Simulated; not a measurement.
# CO on a Ir(111) slab cut from the Fm-3m phase: a line through an energy map, part 3 of 4

Aim: follow the energy of CO on a Ir(111) slab cut from the Fm-3m phase (12 atoms of substrate and one adsorbate in a 2 × 2 cell) along one coordinate, height of C13 above the plane of Ir9, with the other held at tilt of the C13-O14 axis from the surface normal = 45°.

DFT PBE, scalar-relativistic, plane waves, PAW. Earlier steps stand in the parts before.

## Step 6: Point (45°, 2.58 Å)

The input, input.yaml:

```yaml
crystal:
  lattice:
    - [5.4735201746, 0.0, 0.0]
    - [-2.7367600873, 4.7402075193, 0.0]
    - [0.0, 0.0, 22.3425801345]
  atoms:
    - { symbol: Ir, position: [0.3333333333, 0.1666666667, 0.1790303526] }
    - { symbol: Ir, position: [0.3333333333, 0.6666666667, 0.1790303526] }
    - { symbol: Ir, position: [0.8333333333, 0.1666666667, 0.1790303526] }
    - { symbol: Ir, position: [0.8333333333, 0.6666666667, 0.1790303526] }
    - { symbol: Ir, position: [0.1666666667, 0.3333333333, 0.2762134047] }
    - { symbol: Ir, position: [0.1666666667, 0.8333333333, 0.2762134047] }
    - { symbol: Ir, position: [0.6666666667, 0.3333333333, 0.2762134047] }
    - { symbol: Ir, position: [0.6666666667, 0.8333333333, 0.2762134047] }
    - { symbol: Ir, position: [0.0, 0.0, 0.3733937658] }
    - { symbol: Ir, position: [0.0, 0.5, 0.3733937658] }
    - { symbol: Ir, position: [0.5, 0.0, 0.3733937658] }
    - { symbol: Ir, position: [0.5, 0.5, 0.3733937658] }
    - { symbol: C, position: [0.0, 0.0, 0.4888683433] }
    - { symbol: O, position: [0.0865198267, -0.0865198267, 0.5255804804] }
basis:
  ecutwfc: 420
kpoints:
  mp_grid: { grid: [6, 6, 1] }
hamiltonian:
  xc: pbe
  pseudopotentials: { kind: paw, paw: { folder: soft_1 } }
scf:
  occupations: { method: gaussian, width: 0.1 }
output:
  forces: true
  eigenvalues: true
efield:
  axis: 3
  dipole_correction: true
  ramp_width: 0.04
```

Started as:

```sh
$ dft run input.yaml --threads 4 --pin off --max-ram 12288MiB --backend cpu --events-out ev --progress --plain --runs-dir out
```

Log:

```text
Warning: RAYON_NUM_THREADS=4 ignored (pool sized by the plan → 4); use --threads N
Engine: dft, aarch64-unknown-linux-gnu
Pseudopotentials: kind: paw
Pseudopotential: Ir, paw, valence charge 17, recommended cutoff 420 eV (normal), <dir>
Pseudopotential: C, paw, valence charge 4, recommended cutoff 420 eV (normal), <dir>
Pseudopotential: O, paw, valence charge 6, recommended cutoff 420 eV (normal), <dir>
Functional definition: PBE
  parameter kappa = 0.804
  parameter beta = 0.06672455060314922
  exchange = pbe_x(kappa = kappa, mu = beta*pi^2/3)
  correlation = pbe_c(beta = beta)
Crystal: 14 atoms, lattice volume = 579.692 Å³
Basis set: ecut = 420 eV, 11277 PW (Γ), exchange–correlation on 80×80×300 points (8 copies of the dense FFT grid, shifted against one another)
Bands: 129, of which v1, the nominal top of the filled ones, is band 107 counted from 1 (106 counted from 0)
Symmetry: 2 space group operations
Space group: Cm (ITA 8), of the structure as read, at distance tolerance 8.3e-5 Å
k-points: 13 of 36 (time reversal used)
Non-local potential: Ir, projectors of the file, l = 0: 3, l = 1: 2, l = 2: 2, l = 3: 1
Non-local potential: C, projectors of the file, l = 0: 2, l = 1: 2, l = 2: 1
Non-local potential: O, projectors of the file, l = 0: 2, l = 1: 2, l = 2: 1
PAW form: soft (Blöchl's): semilocal exchange-correlation on the pseudo side does not see the compensation charge
PAW one-centre angular grid: Ir, 590 points (default); XC on 64 Gauss nodes
PAW one-centre angular grid: C, 110 points (default); XC on 64 Gauss nodes
PAW one-centre angular grid: O, 110 points (default); XC on 64 Gauss nodes
Initial density: superposition of atomic densities (neutral atoms: chi_scale 0, normalization atom)
Initial wavefunctions: pseudopotential atomic-orbital guess
Functional: x = pbe(κ = 0.804, μ = 0.2195149727645171), c = pbe(β = 0.06672455060314922)
SCF iter   1: F=—  HF=-144053.622116 eV  |F-HF|=—  |Δ(HF+E_count)|=         —  Δρ=3.64e-2  dr2=8.87e0  ethr=3.10e-3  p=-0.000 e·Å  D=-1.70e-7 V/Å  ΔV_dip=0.00 eV  dr2_dipole=2.01e-2  V_vac-E_F(+/−)=6.49/6.49 eV  ⟨swp⟩=8.4  Hψ=7651  notcnv=0  defer=15
efield: sawtooth ramp at fractional position 0.8323 (placed from the atoms, in the widest stretch of the axis that holds none; the zero of the levels goes with the place), width 0.0400; the density the first Hamiltonian is built on has a dipole p = -0.000 e·Å; the dipole correction subtracts the counter field D = -1.70e-7 V/Å, which shifts the + side's vacuum level by +0.00 eV against the − side's; the planar-averaged density in the ramp window peaks in size at 1.0e-6 e/Å³
preconditioner: auto → LDOS  [metal: Δε(μ)=0.098 eV  Ē_g=6.642 eV  σ=0.100 eV  W_gap=0.42  n_scr=100 (ndim 8)  ℏωp=16.8 eV  f_vac=0.587  D(μ)=13.05/eV (n_scr^D=80)  β→1.0]
SCF iter   2: F=—  HF=-144054.272393 eV  |F-HF|=—  |Δ(HF+E_count)|=   6.50e-1  Δρ=3.86e-2  dr2=1.27e1  ethr=3.10e-3  p=0.131 e·Å  D=4.08e-2 V/Å  ΔV_dip=-0.91 eV  dr2_dipole=6.41e-2  V_vac-E_F(+/−)=4.32/5.23 eV  ⟨swp⟩=3.1  Hψ=4185  notcnv=0  defer=145
SCF iter   3: F=—  HF=-144051.294551 eV  |F-HF|=—  |Δ(HF+E_count)|=    2.98e0  Δρ=4.42e-3  dr2=1.74e-1  ethr=3.10e-3  p=0.085 e·Å  D=2.66e-2 V/Å  ΔV_dip=-0.59 eV  dr2_dipole=1.92e-4  V_vac-E_F(+/−)=5.11/5.70 eV  ⟨swp⟩=3.0  Hψ=3067  notcnv=0  defer=142
SCF iter   4: F=—  HF=-144051.302782 eV  |F-HF|=—  |Δ(HF+E_count)|=   8.23e-3  Δρ=1.84e-3  dr2=2.17e-2  ethr=8.14e-5  p=0.066 e·Å  D=2.06e-2 V/Å  ΔV_dip=-0.46 eV  dr2_dipole=3.82e-4  V_vac-E_F(+/−)=5.02/5.48 eV  ⟨swp⟩=2.5  Hψ=3103  notcnv=0  defer=142
SCF iter   5: F=—  HF=-144051.300632 eV  |F-HF|=—  |Δ(HF+E_count)|=   2.15e-3  Δρ=6.22e-4  dr2=2.80e-3  ethr=1.01e-5  p=0.068 e·Å  D=2.12e-2 V/Å  ΔV_dip=-0.47 eV  dr2_dipole=1.62e-5  V_vac-E_F(+/−)=4.95/5.42 eV  ⟨swp⟩=3.2  Hψ=3171  notcnv=0  defer=142
SCF iter   6: F=—  HF=-144051.301412 eV  |F-HF|=—  |Δ(HF+E_count)|=   7.80e-4  Δρ=3.17e-4  dr2=1.23e-3  ethr=1.31e-6  p=0.067 e·Å  D=2.09e-2 V/Å  ΔV_dip=-0.47 eV  dr2_dipole=3.16e-7  V_vac-E_F(+/−)=4.92/5.39 eV  ⟨swp⟩=3.1  Hψ=2641  notcnv=0  defer=142
SCF iter   7: F=—  HF=-144051.301342 eV  |F-HF|=—  |Δ(HF+E_count)|=   7.01e-5  Δρ=7.94e-5  dr2=1.03e-4  ethr=5.75e-7  p=0.065 e·Å  D=2.04e-2 V/Å  ΔV_dip=-0.46 eV  dr2_dipole=3.90e-7  V_vac-E_F(+/−)=4.92/5.37 eV  ⟨swp⟩=2.5  Hψ=2302  notcnv=0  defer=142
SCF iter   8: F=—  HF=-144051.301409 eV  |F-HF|=—  |Δ(HF+E_count)|=   6.69e-5  Δρ=3.53e-5  dr2=2.27e-5  ethr=4.83e-8  p=0.065 e·Å  D=2.02e-2 V/Å  ΔV_dip=-0.45 eV  dr2_dipole=5.95e-8  V_vac-E_F(+/−)=4.91/5.36 eV  ⟨swp⟩=2.7  Hψ=2599  notcnv=0  defer=142
SCF iter   9: F=—  HF=-144051.301855 eV  |F-HF|=—  |Δ(HF+E_count)|=   4.46e-4  Δρ=1.53e-5  dr2=1.91e-6  ethr=1.06e-8  p=0.064 e·Å  D=2.01e-2 V/Å  ΔV_dip=-0.45 eV  dr2_dipole=2.93e-8  V_vac-E_F(+/−)=4.91/5.36 eV  ⟨swp⟩=2.6  Hψ=2704  notcnv=0  defer=142
SCF iter  10: F=—  HF=-144051.301856 eV  |F-HF|=—  |Δ(HF+E_count)|=   5.98e-7  Δρ=4.60e-6  dr2=1.19e-7  ethr=8.93e-10  p=0.064 e·Å  D=2.00e-2 V/Å  ΔV_dip=-0.45 eV  dr2_dipole=1.04e-8  V_vac-E_F(+/−)=4.91/5.36 eV  ⟨swp⟩=2.7  Hψ=2309  notcnv=0  defer=142
SCF iter  11: F=-144051.301857 eV  HF=-144051.301857 eV  |F-HF|=5.56e-8  |Δ(HF+E_count)|=   5.03e-7  Δρ=1.08e-6  dr2=8.11e-9  ethr=4.67e-11  p=0.064 e·Å  D=2.00e-2 V/Å  ΔV_dip=-0.45 eV  dr2_dipole=1.15e-9  V_vac-E_F(+/−)=4.91/5.36 eV  ⟨swp⟩=15.2  Hψ=8095  notcnv=0
SCF 1 converged in 11 iterations: F = -144051.301857 eV  dr2 = 8.11e-9
SCF converged after 11 iterations
Free energy (F): -144051.301857 eV
Harris-Foulkes:  -144051.301857 eV  (|F-HF|=5.56e-8)
Internal energy: -144051.227933 eV  (E = F + TS)
E sigma→0 (E₀):  -144051.264895 eV
Entropy (-TS):   -0.073923 eV (-5.280 meV/atom)
Fermi energy:    4.288530 eV
Dipole field:    D = 0.020056 V/Å  (p = 0.064251 e·Å, saw-weighted, corrected)
Work function:   Φ+ = 4.9136 eV   Φ− = 5.3617 eV
Levels:          The Fermi level and band energies are counted from a zero that moves with the ramp; work functions are not
--- Per-component energies (eV) ---
  E_band       = -5356.425427
  E_kinetic    = 6703.189180
  E_local      = -292612.062890  (includes V_loc(G=0)·N_el)
  E_nonlocal   = 2359.112067
  E_hartree    = 142404.680690
  E_xc         = -2863.998995
  E_vxc        = -3205.292771  (∫ρ·V_xc dr)
  E_paw        = -111443.694854  (= ΣΔE_a)
  E_vpaw       = -3416.970684  (= ΣTr[D̂ρ^β])
  E_aug_tail   = 0.005045  (compensation charges beyond the density's cutoff)
  E_efield     = 0.000644  (sawtooth field / dipole correction)
  E_vefield    = 6.246499  (∫n·V_field dr)
  E_ewald      = 111401.541179
  E_smearing   = -0.073923  (= −TS)
  E_closure    = 0.000000  (closes the sum)
  Σ components = -144051.301857   (vs F -144051.301857, Δ=0.00e0)
--- Forces (eV/Å), atoms counted from 1 ---
  atom   1  Ir    -0.02616820    -0.04803353     0.04683077
  atom   2  Ir    -0.05276143     0.03046183    -0.06901595
  atom   3  Ir     0.04569926    -0.02638448     0.01680486
  atom   4  Ir     0.02851415     0.04667909     0.04683077
  atom   5  Ir     0.00835802     0.08875285    -0.10578353
  atom   6  Ir    -0.01565115     0.00903620     0.05140351
  atom   7  Ir    -0.00314652     0.00181664     0.01342120
  atom   8  Ir    -0.07268321    -0.05161468    -0.10578353
  atom   9  Ir    -0.06350524     0.03666476     1.32898669
  atom  10  Ir    -0.05844677    -0.02268100    -0.16317370
  atom  11  Ir    -0.00958106     0.06195688    -0.16317370
  atom  12  Ir     0.03091792    -0.01785047    -0.12993867
  atom  13  C      1.50287443    -0.86768496     0.32869417
  atom  14  O     -1.31442800     0.75888536    -1.09616455
  max |Σ_I F_I| component: 6.17e-5 eV/Å
--- Band table (eV; the first three rows and the last of 13) ---
  k-point 0: bands = ["-88.7661", "-88.7187", "-88.7004", "-88.6807", "-88.2277", "-88.1110", "-88.0805", "-88.0746", "-88.0481", "-88.0393", "-88.0215", "-88.0198", "-45.8582", "-45.8416", "-45.8306", "-45.7308", "-45.6389", "-45.6115", "-45.5966", "-45.4111", "-45.4106", "-45.3912", "-45.2617", "-45.2600", "-45.2104", "-45.2088", "-45.1908", "-45.1327", "-45.1281", "-45.1124", "-45.0142", "-44.8574", "-44.8150", "-44.8072", "-44.8041", "-44.8001", "-44.7821", "-44.7739", "-44.7709", "-44.7523", "-44.7388", "-44.7341", "-44.7307", "-44.7260", "-44.6436", "-44.6433", "-44.6375", "-44.6363", "-19.7451", "-5.8335", "-5.0723", "-3.7240", "-3.3799", "-3.1397", "-3.1276", "-3.1233", "-2.8246", "-2.7769", "-2.7753", "-2.5011", "-2.4645", "-2.2521", "-2.2456", "-2.2387", "-1.8116", "-1.8046", "-1.8046", "-1.0780", "-0.3308", "-0.3195", "-0.3026", "0.4192", "0.4198", "0.4262", "0.4847", "0.4853", "0.6597", "0.9025", "0.9107", "0.9159", "0.9844", "1.0110", "1.0113", "1.4620", "1.4621", "1.6121", "1.6137", "1.6683", "2.9991", "3.0115", "3.0632", "3.0953", "3.1030", "3.1322", "3.1763", "3.1777", "3.4831", "3.9090", "3.9108", "4.4923", "4.6350", "4.6358", "4.7801", "4.7832", "4.8008", "4.9814", "4.9931", "5.0217", "5.1152", "5.1511", "5.1516", "5.1650", "5.2138", "5.3210", "5.7522", "5.7530", "5.7691", "5.8471", "5.8474", "5.8601", "6.6372", "6.8497", "7.4451", "7.4589", "7.6888", "7.7192", "7.8467", "7.8866", "8.7958"]
  k-point 1: bands = ["-88.7649", "-88.7181", "-88.7017", "-88.6812", "-88.2274", "-88.1087", "-88.0819", "-88.0749", "-88.0466", "-88.0399", "-88.0230", "-88.0200", "-45.8363", "-45.8152", "-45.8014", "-45.7226", "-45.6367", "-45.6107", "-45.5937", "-45.4351", "-45.4217", "-45.3943", "-45.3031", "-45.2706", "-45.1908", "-45.1819", "-45.1636", "-45.1178", "-45.1100", "-45.0930", "-45.0100", "-44.8511", "-44.8265", "-44.8130", "-44.8069", "-44.8014", "-44.7970", "-44.7935", "-44.7664", "-44.7535", "-44.7423", "-44.7406", "-44.7316", "-44.7267", "-44.6783", "-44.6718", "-44.6523", "-44.6450", "-19.7450", "-5.5771", "-5.0659", "-3.4715", "-3.1275", "-3.1087", "-2.9225", "-2.9093", "-2.7113", "-2.6384", "-2.6101", "-2.4765", "-2.4613", "-2.1764", "-2.1236", "-2.1170", "-1.6895", "-1.5584", "-1.5460", "-1.0667", "-0.3356", "-0.3211", "-0.2530", "0.1950", "0.5086", "0.5163", "0.5187", "0.5440", "0.6345", "0.6638", "0.6853", "0.6890", "0.9750", "1.1436", "1.2475", "1.3862", "1.4076", "1.5520", "1.5679", "1.6765", "2.6230", "2.6388", "2.7131", "2.7798", "3.0068", "3.0296", "3.0490", "3.0766", "3.1688", "3.7634", "3.8115", "3.8686", "3.9383", "4.0301", "4.4449", "4.4789", "4.5180", "4.5848", "4.6365", "4.6868", "4.7794", "4.8119", "4.8611", "4.9377", "5.0152", "5.3988", "5.4192", "5.4277", "5.5194", "5.5528", "6.3222", "6.4679", "6.6096", "6.8305", "7.0270", "7.5037", "7.5256", "8.3296", "8.7308", "8.9761", "9.0339"]
  k-point 2: bands = ["-88.7623", "-88.7161", "-88.7054", "-88.6821", "-88.2269", "-88.1026", "-88.0864", "-88.0754", "-88.0428", "-88.0410", "-88.0272", "-88.0202", "-45.7874", "-45.7595", "-45.7067", "-45.7005", "-45.6365", "-45.6114", "-45.5872", "-45.4944", "-45.4734", "-45.4134", "-45.3724", "-45.2951", "-45.1494", "-45.1240", "-45.0868", "-45.0800", "-45.0567", "-45.0308", "-45.0012", "-44.8773", "-44.8501", "-44.8439", "-44.8376", "-44.8266", "-44.8098", "-44.7960", "-44.7812", "-44.7685", "-44.7572", "-44.7462", "-44.7392", "-44.7333", "-44.7308", "-44.7259", "-44.6760", "-44.6663", "-19.7448", "-5.1072", "-4.8167", "-3.2512", "-2.8653", "-2.5649", "-2.4941", "-2.4389", "-2.4009", "-2.3518", "-2.3378", "-2.2383", "-2.2098", "-1.9836", "-1.7450", "-1.7420", "-1.3674", "-1.1054", "-0.8998", "-0.8631", "-0.4091", "-0.4010", "-0.3541", "-0.1708", "-0.0332", "0.0683", "0.1276", "0.5161", "0.5698", "0.8469", "0.8516", "1.0926", "1.1368", "1.1449", "1.1938", "1.2455", "1.2524", "1.3840", "1.4633", "1.8614", "2.0122", "2.0170", "2.1397", "2.2884", "2.3014", "2.3089", "2.3586", "2.6475", "2.6950", "2.7167", "2.8738", "3.0220", "3.5101", "3.5991", "3.6125", "3.6858", "3.9182", "3.9416", "4.0625", "4.1033", "4.3345", "4.3867", "4.5116", "4.6853", "4.7332", "5.0513", "5.1859", "5.3057", "5.3201", "5.6106", "6.5974", "6.8526", "7.1513", "7.1929", "7.5750", "7.8474", "7.9640", "8.2376", "9.4364", "9.6510", "9.8978"]
  k-point 12: bands = ["-88.7603", "-88.7205", "-88.7004", "-88.6848", "-88.2266", "-88.0997", "-88.0841", "-88.0805", "-88.0413", "-88.0408", "-88.0282", "-88.0215", "-45.7369", "-45.7332", "-45.6840", "-45.6536", "-45.5971", "-45.5962", "-45.5891", "-45.5591", "-45.5167", "-45.5088", "-45.3316", "-45.3298", "-45.1271", "-45.0904", "-45.0480", "-45.0353", "-45.0136", "-44.9963", "-44.9234", "-44.9112", "-44.8874", "-44.8826", "-44.8735", "-44.8601", "-44.8467", "-44.8206", "-44.8015", "-44.8004", "-44.7584", "-44.7368", "-44.7339", "-44.7309", "-44.7283", "-44.7219", "-44.6985", "-44.6829", "-19.7447", "-5.0956", "-3.9172", "-3.8970", "-2.6369", "-2.4701", "-2.3213", "-2.2704", "-1.9864", "-1.9720", "-1.9675", "-1.9650", "-1.8897", "-1.8619", "-1.3839", "-1.3304", "-1.1004", "-0.8960", "-0.8297", "-0.7815", "-0.7736", "-0.5233", "-0.4837", "-0.4441", "-0.3091", "0.1094", "0.1258", "0.6469", "0.6597", "0.9373", "0.9604", "1.0066", "1.0150", "1.0693", "1.1087", "1.3154", "1.3252", "1.3320", "1.4140", "1.4247", "1.4426", "1.4484", "1.4586", "1.6012", "1.7073", "2.1774", "2.1904", "2.6258", "2.7184", "2.7673", "2.8216", "2.9605", "2.9692", "3.2137", "3.2408", "3.4073", "3.4127", "3.8055", "3.8334", "3.8571", "3.9625", "3.9955", "4.1045", "4.6928", "4.7168", "5.0903", "5.1143", "5.3480", "5.3581", "6.2339", "6.4861", "6.6927", "7.2878", "7.3512", "7.4232", "8.1436", "8.1863", "9.1774", "9.3409", "9.8923", "10.2229"]
```

Run time: 49 s. Hardware: 4 threads of Arm Neoverse N1, shared host; peak memory 1.9 GiB.

Read from this run: work function 4.91 eV (top face), 5.36 eV (bottom face); dipole along +c 0.064 e·Å per cell.

(Part 3 of 4 ends here.)
